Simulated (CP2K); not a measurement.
# RuRh under changes of volume

One of the cells (13.663 Å³/atom); the others are scaled copies at fixed shape and fractional positions:

```
CELL_PARAMETERS angstrom
2.70942 0.00000 0.00000
-1.35471 2.34642 0.00000
0.00000 0.00000 4.29837
ATOMIC_POSITIONS crystal
Rh 0.66667 0.33333 0.00000
Ru 0.00000 0.00000 0.50000
```

The cell comes from a database or a generator and needn't be the stable form of this composition.

| Quantity | Value |
| --- | --- |
| Program | CP2K 2026.2 |
| Functional | PBEsol |
| Potentials or basis | POTENTIAL_UZH Rh GTH-PBE-q17, Ru GTH-PBE-q16; TZVP-MOLOPT-PBE-GTH basis |
| Density cutoff | 6123 eV |
| k mesh | 11 × 11 × 6 |
| Occupations | fermi-dirac, width 0.05 eV |
| Spin | no spin polarisation |

| volume (Å³/atom) | energy over the lowest point (meV/atom) | pressure (GPa) |
| --- | --- | --- |
| 12.843 | ? | ? |
| 13.117 | 12.59 | 11.1 |
| 13.390 | 0.31 | 3.6 |
| 13.663 | 0.00 | -3.0 |
| 13.937 | 10.30 | -8.8 |
| 14.210 | 29.99 | -14.0 |
| 14.483 | 57.99 | -18.6 |

Q: What does the run at 12.843 Å³/atom give?

A: Energy over the lowest point 38.36 meV/atom; pressure 19.5 GPa.

Worked out: A Birch-Murnaghan fit of order 3 (a polynomial in V^(-2/3)) to the other rows has its minimum at 13.53 Å³/atom with B0 = V·E''(V) = 326 GPa and B' = 5.0 at fixed shape and positions, which overstates the stiffness. It gives 38.45 meV/atom at 12.843 Å³/atom, against the run's 38.36, and -dE/dV = 19.4 GPa, against 19.5.

Energies are extrapolated to zero smearing.

Caveats: the potentials were made for another functional, which shifts forces and pressure; the basis of atomic orbitals isn't converged, which shifts pressures, moduli and gaps.

Run times: 7 timed runs behind this (PBEsol single point; inputs of 2 atoms) needed 1.8 to 2.8 min of wall time each (median 2 min), on one thread of Arm Neoverse V2. Launch command: `OMP_NUM_THREADS=1 cp2k.psmp -i rurh_eos.inp -o rurh_eos.out`. The hosts were shared, so the times are rough.
